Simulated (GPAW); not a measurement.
# HfB (Fm-3m) in GPAW: settings compared, part 2 of 3

GPAW 26.7.0. The steps go on from the part before.

## 3. Relaxation of cell and atoms, BLYP+D4

File run.py:

```python
from ase.calculators.mixing import SumCalculator
from ase.filters import FrechetCellFilter
from ase.io import read, write
from ase.optimize import BFGS
from dftd4.ase import DFTD4
from gpaw import GPAW, PW, setup_paths

setup_paths.insert(0, '.')

atoms = read('HfB.xyz')

calc = GPAW(mode=PW(800),
            xc='BLYP',
            kpts={'size': (10, 10, 10), 'gamma': True},
            occupations={'name': 'fermi-dirac', 'width': 0.05},
            nbands=17,
            convergence={'density': 1e-05, 'forces': 0.0001},
            eigensolver='davidson',
            maxiter=150,
            txt='gpaw.txt')
atoms.calc = SumCalculator([calc, DFTD4(method='blyp')])
opt = BFGS(FrechetCellFilter(atoms), trajectory='relax.traj', logfile='-')
done = opt.run(fmax=0.02, steps=60)
calc.write('gs.gpw')
write('result.traj', atoms)
print('Converged:', done)
print('Cell:', atoms.cell.cellpar().round(4))
print('Volume:', round(atoms.get_volume(), 4))
print(atoms.get_scaled_positions().round(5))
```

File HfB.xyz:

```xyz
2
Lattice="0.0000000000 2.3100000000 2.3100000000 2.3100000000 0.0000000000 2.3100000000 2.3100000000 2.3100000000 0.0000000000" Properties=species:S:1:pos:R:3 pbc="T T T"
Hf     2.3100000000      2.3100000000      2.3100000000
B      0.0000000000      0.0000000000      0.0000000000
```

Potentials or basis: PAW data sets generated in the run's folder for this functional, pw.

Command:

```bash
> gpaw-setup -f BLYP B Hf
> OMP_NUM_THREADS=1 python run.py
```

gpaw.txt:

```text
__  _  _
 | _ |_)|_||  |
 |__||  | ||/\| - 26.7.0

Input parameters:
  mode=PW(ecut=800.0),
  convergence={'density': 1e-05, 'forces': 0.0001},
  eigensolver=Davidson(niter=2),
  kpts=MonkhorstPack(size=(10, 10, 10), gamma=True),
  maxiter=150,
  nbands=17,
  occupations=Occupations(name='fermi-dirac', width=0.05),
  xc=XC(name='BLYP')

Diagonalizing LCAO Hamiltonian
Converting LCAO to pw mode

               Hf

       B

Atoms  # Å, Bohr magnetons
|   | symbol |        x |        y |        z |    initial magnetic moments |
|---|--------|----------|----------|----------|-----------------------------|
| 0 |     Hf | 2.310000 | 2.310000 | 2.310000 | ( 0.0000,  0.0000,  0.0000) |
| 1 |      B | 0.000000 | 0.000000 | 0.000000 | ( 0.0000,  0.0000,  0.0000) |

Unit cell  # Å
| periodic |        x |        y |        z |  lengths |    angles |
|----------|----------|----------|----------|----------|-----------|
|      yes | 0.000000 | 2.310000 | 2.310000 | 3.266833 | 60.000000 |
|      yes | 2.310000 | 0.000000 | 2.310000 | 3.266833 | 60.000000 |
|      yes | 2.310000 | 2.310000 | 0.000000 | 3.266833 | 60.000000 |

Number of symmetries: 48
Symmetry operations  # r_c * U_cc + t_c -> r_c
|    | kind |            matrix            |
|----|------|------------------------------|
|  0 |  σ   |  1, 0, 0,  1, 0,-1,  1,-1, 0 |
|  1 |  C2  |  1, 0, 0,  1,-1, 0,  1, 0,-1 |
|  2 |  E   |  1, 0, 0,  0, 1, 0,  0, 0, 1 |
|  3 |  σ   |  1, 0, 0,  0, 0, 1,  0, 1, 0 |
|  4 |  C4  |  1, 0,-1,  1, 0, 0,  1,-1, 0 |
|  5 |  S6  |  1, 0,-1,  1,-1, 0,  1, 0, 0 |
|  6 |  σ   |  1, 0,-1,  0, 1,-1,  0, 0,-1 |
|  7 |  C3  |  1, 0,-1,  0, 0,-1,  0, 1,-1 |
|  8 |  S6  |  1,-1, 0,  1, 0, 0,  1, 0,-1 |
|  9 |  C4  |  1,-1, 0,  1, 0,-1,  1, 0, 0 |
| 10 |  C3  |  1,-1, 0,  0,-1, 1,  0,-1, 0 |
| 11 |  σ   |  1,-1, 0,  0,-1, 0,  0,-1, 1 |
| 12 |  σ   |  0, 1, 0,  1, 0, 0,  0, 0, 1 |
| 13 |  C4  |  0, 1, 0,  0, 1,-1, -1, 1, 0 |
| 14 |  C3  |  0, 1, 0,  0, 0, 1,  1, 0, 0 |
| 15 |  S6  |  0, 1, 0, -1, 1, 0,  0, 1,-1 |
| 16 |  C2  |  0, 1,-1,  1, 0,-1,  0, 0,-1 |
| 17 |  σ   |  0, 1,-1,  0, 1, 0, -1, 1, 0 |
| 18 |  S4  |  0, 1,-1,  0, 0,-1,  1, 0,-1 |
| 19 |  C4  |  0, 1,-1, -1, 1, 0,  0, 1, 0 |
| 20 |  C3  |  0, 0, 1,  1, 0, 0,  0, 1, 0 |
| 21 |  σ   |  0, 0, 1,  0, 1, 0,  1, 0, 0 |
| 22 |  S6  |  0, 0, 1,  0,-1, 1, -1, 0, 1 |
| 23 |  C4  |  0, 0, 1, -1, 0, 1,  0,-1, 1 |
| 24 |  S4  |  0, 0,-1,  1, 0,-1,  0, 1,-1 |
| 25 |  C3  |  0, 0,-1,  0, 1,-1,  1, 0,-1 |
| 26 |  C2  |  0, 0,-1,  0,-1, 0, -1, 0, 0 |
| 27 |  S6  |  0, 0,-1, -1, 0, 0,  0,-1, 0 |
| 28 |  S4  |  0,-1, 1,  1,-1, 0,  0,-1, 0 |
| 29 |  C4  |  0,-1, 1,  0, 0, 1, -1, 0, 1 |
| 30 |  C2  |  0,-1, 1,  0,-1, 0,  1,-1, 0 |
| 31 |  σ   |  0,-1, 1, -1, 0, 1,  0, 0, 1 |
| 32 |  C3  |  0,-1, 0,  1,-1, 0,  0,-1, 1 |
| 33 |  S6  |  0,-1, 0,  0, 0,-1, -1, 0, 0 |
| 34 |  S4  |  0,-1, 0,  0,-1, 1,  1,-1, 0 |
| 35 |  C2  |  0,-1, 0, -1, 0, 0,  0, 0,-1 |
| 36 |  C2  | -1, 1, 0,  0, 1, 0,  0, 1,-1 |
| 37 |  S6  | -1, 1, 0,  0, 1,-1,  0, 1, 0 |
| 38 |  S4  | -1, 1, 0, -1, 0, 1, -1, 0, 0 |
| 39 |  C3  | -1, 1, 0, -1, 0, 0, -1, 0, 1 |
| 40 |  S6  | -1, 0, 1,  0, 0, 1,  0,-1, 1 |
| 41 |  C2  | -1, 0, 1,  0,-1, 1,  0, 0, 1 |
| 42 |  C3  | -1, 0, 1, -1, 1, 0, -1, 0, 0 |
| 43 |  S4  | -1, 0, 1, -1, 0, 0, -1, 1, 0 |
| 44 |  C2  | -1, 0, 0,  0, 0,-1,  0,-1, 0 |
[... 200 lines left out ...]
|----------|----------|----------|
| -0.00000 |  0.00000 |  0.00000 |  # Hf   0
|  0.00000 | -0.00000 | -0.00000 |  # B    1

Diagonalizing LCAO Hamiltonian
Converting LCAO to pw mode

               Hf

       B

Atoms  # Å, Bohr magnetons
|   | symbol |        x |         y |         z |    initial magnetic moments |
|---|--------|----------|-----------|-----------|-----------------------------|
| 0 |     Hf | 2.346618 |  2.346618 |  2.346618 | ( 0.0000,  0.0000,  0.0000) |
| 1 |      B | 0.000000 | -0.000000 | -0.000000 | ( 0.0000,  0.0000,  0.0000) |

Unit cell  # Å
| periodic |         x |         y |         z |  lengths |    angles |
|----------|-----------|-----------|-----------|----------|-----------|
|      yes | -0.000003 |  2.346619 |  2.346619 | 3.318621 | 60.000074 |
|      yes |  2.346619 | -0.000003 |  2.346619 | 3.318621 | 60.000074 |
|      yes |  2.346619 |  2.346619 | -0.000003 | 3.318621 | 60.000074 |
[... 151 lines left out ...]
SCF iterations
|iter     | |      energy | eigst |  dens |force |
|---------|-|-------------|-------|-------|------|
|iter:   1| |  -13.773018 | -0.31 |       |      |
|iter:   2| |  -13.521571 | -2.03 | -0.92 |      |
|iter:   3| |  -12.743989 | -1.54 | -0.97 |      |
|iter:   4| |  -12.759364 | -3.16 | -1.78 |      |
|iter:   5| |  -12.766078 | -3.54 | -2.05 |      |
|iter:   6| |  -12.766082c| -5.10 | -3.26 |      |
|iter:   7| |  -12.766090c| -6.04 | -3.58 |      |
|iter:   8| |  -12.766090c| -7.55c| -4.37 |      |
|iter:   9| |  -12.766090c| -9.14c| -5.36c|      |
|iter:  10| |  -12.766090c|-10.28c| -5.98c|-29.75c|
[... 41 lines left out ...]
Stress tensor  # eV/Ang^3
|         x |         y |         z |
|-----------|-----------|-----------|
| -0.155969 | -0.000000 | -0.000000 |
| -0.000000 | -0.155969 | -0.000000 |
| -0.000000 | -0.000000 | -0.155969 |

Forces  # eV/Ang
|        x |        y |       z |
|----------|----------|---------|
| -0.00000 | -0.00000 | 0.00000 |  # Hf   0
| -0.00000 |  0.00000 | 0.00000 |  # B    1

Interpolating wave functions to new cell

               Hf

       B

Atoms  # Å, Bohr magnetons
|   | symbol |        x |         y |        z |    initial magnetic moments |
|---|--------|----------|-----------|----------|-----------------------------|
| 0 |     Hf | 2.404872 |  2.404872 | 2.404872 | ( 0.0000,  0.0000,  0.0000) |
| 1 |      B | 0.000000 | -0.000000 | 0.000000 | ( 0.0000,  0.0000,  0.0000) |

Unit cell  # Å
| periodic |         x |         y |         z |  lengths |    angles |
|----------|-----------|-----------|-----------|----------|-----------|
|      yes | -0.000007 |  2.404876 |  2.404876 | 3.401008 | 60.000184 |
|      yes |  2.404876 | -0.000007 |  2.404876 | 3.401008 | 60.000184 |
|      yes |  2.404876 |  2.404876 | -0.000007 | 3.401008 | 60.000184 |
[... 151 lines left out ...]
SCF iterations
|iter     | |      energy | eigst |  dens |force |
|---------|-|-------------|-------|-------|------|
|iter:   1| |  -13.066168 |       |       |      |
|iter:   2| |  -13.048057 | -3.07 | -1.54 |      |
|iter:   3| |  -12.965188 | -2.13 | -1.56 |      |
|iter:   4| |  -12.968346 | -4.15 | -2.50 |      |
|iter:   5| |  -12.969906c| -4.69 | -2.79 |      |
|iter:   6| |  -12.969905c| -6.16 | -3.80 |      |
|iter:   7| |  -12.969906c| -7.47c| -4.31 |      |
|iter:   8| |  -12.969906c| -8.84c| -5.17c|      |
|iter:   9| |  -12.969906c|-10.09c| -5.50c|-29.04c|
[... 41 lines left out ...]
Stress tensor  # eV/Ang^3
|         x |         y |         z |
|-----------|-----------|-----------|
| -0.054713 | -0.000001 | -0.000001 |
| -0.000001 | -0.054713 | -0.000001 |
| -0.000001 | -0.000001 | -0.054713 |

Forces  # eV/Ang
|        x |        y |        z |
|----------|----------|----------|
|  0.00000 | -0.00000 |  0.00000 |  # Hf   0
| -0.00000 |  0.00000 | -0.00000 |  # B    1

Interpolating wave functions to new cell

               Hf

       B

Atoms  # Å, Bohr magnetons
|   | symbol |        x |         y |        z |    initial magnetic moments |
|---|--------|----------|-----------|----------|-----------------------------|
| 0 |     Hf | 2.411665 |  2.411665 | 2.411665 | ( 0.0000,  0.0000,  0.0000) |
| 1 |      B | 0.000000 | -0.000000 | 0.000000 | ( 0.0000,  0.0000,  0.0000) |

Unit cell  # Å
| periodic |         x |         y |         z |  lengths |    angles |
|----------|-----------|-----------|-----------|----------|-----------|
|      yes | -0.000007 |  2.411668 |  2.411668 | 3.410614 | 60.000198 |
|      yes |  2.411668 | -0.000007 |  2.411668 | 3.410614 | 60.000198 |
|      yes |  2.411668 |  2.411668 | -0.000007 | 3.410614 | 60.000198 |
[... 151 lines left out ...]
SCF iterations
|iter     | |      energy | eigst |  dens |force |
|---------|-|-------------|-------|-------|------|
|iter:   1| |  -12.983182 |       |       |      |
|iter:   2| |  -12.982945 | -4.92 | -2.47 |      |
|iter:   3| |  -12.981820c| -3.98 | -2.50 |      |
|iter:   4| |  -12.981856c| -6.03 | -3.42 |      |
|iter:   5| |  -12.981875c| -6.54 | -3.74 |      |
|iter:   6| |  -12.981874c| -7.90c| -4.67 |      |
|iter:   7| |  -12.981875c| -9.29c| -5.15c|      |
|iter:   8| |  -12.981875c|-10.07c| -5.47c|-28.80c|
[... 41 lines left out ...]
Stress tensor  # eV/Ang^3
|         x |         y |         z |
|-----------|-----------|-----------|
| -0.044690 | -0.000001 | -0.000001 |
| -0.000001 | -0.044690 | -0.000001 |
| -0.000001 | -0.000001 | -0.044690 |

Forces  # eV/Ang
|        x |        y |       z |
|----------|----------|---------|
| -0.00000 |  0.00000 | 0.00000 |  # Hf   0
|  0.00000 | -0.00000 | 0.00000 |  # B    1

# Writing to gs.gpw (mode='')
```

Wall time 2.4 min (1 thread of Arm Neoverse V2, shared host); peak memory 0.29 GiB.

Results:

```yaml
Free_energy: -14.0075 eV
Relaxed_volume: 14.03 Å³/atom
Relaxed_cell: a = 3.411 Å, b = 3.411 Å, c = 3.411 Å, α = 60.00°, β = 60.00°, γ = 60.00°
Space_group_after_relaxing_to_0.05_Å: Fm-3m (No. 225)
Energy_gained_by_relaxing: 138.5 meV/atom
Ionic_steps: 4
Pressure_after_relaxing: 0.1 GPa
Band_gap_on_the_k_mesh: none (metal or under the smearing width)
Dispersion_energy_per_atom: -0.510 eV
```

The path:
```csv
step,energy change (eV),largest force (eV/Å),pressure (GPa),volume (Å³)
1,0.0000,0.0000,28.62,24.65
2,-0.1671,0.0000,16.63,25.84
3,-0.2756,0.0000,1.59,27.82
4,-0.2770,0.0000,0.11,28.05
```

Final structure:
```xyz
2
Lattice="0.0000 2.4117 2.4117 2.4117 0.0000 2.4117 2.4117 2.4117 0.0000" Properties=species:S:1:pos:R:3 pbc="T T T"
Hf    2.4117    2.4117    2.4117
B     0.0000    0.0000    0.0000
```

Caveat: the real-space grid changes only in steps as the cell moves; pairwise dispersion overbinds metals, which lowers pressure and volume. The run has no spin-orbit coupling, so splittings on Hf are missing.

(Part 2 of 3 ends here.)
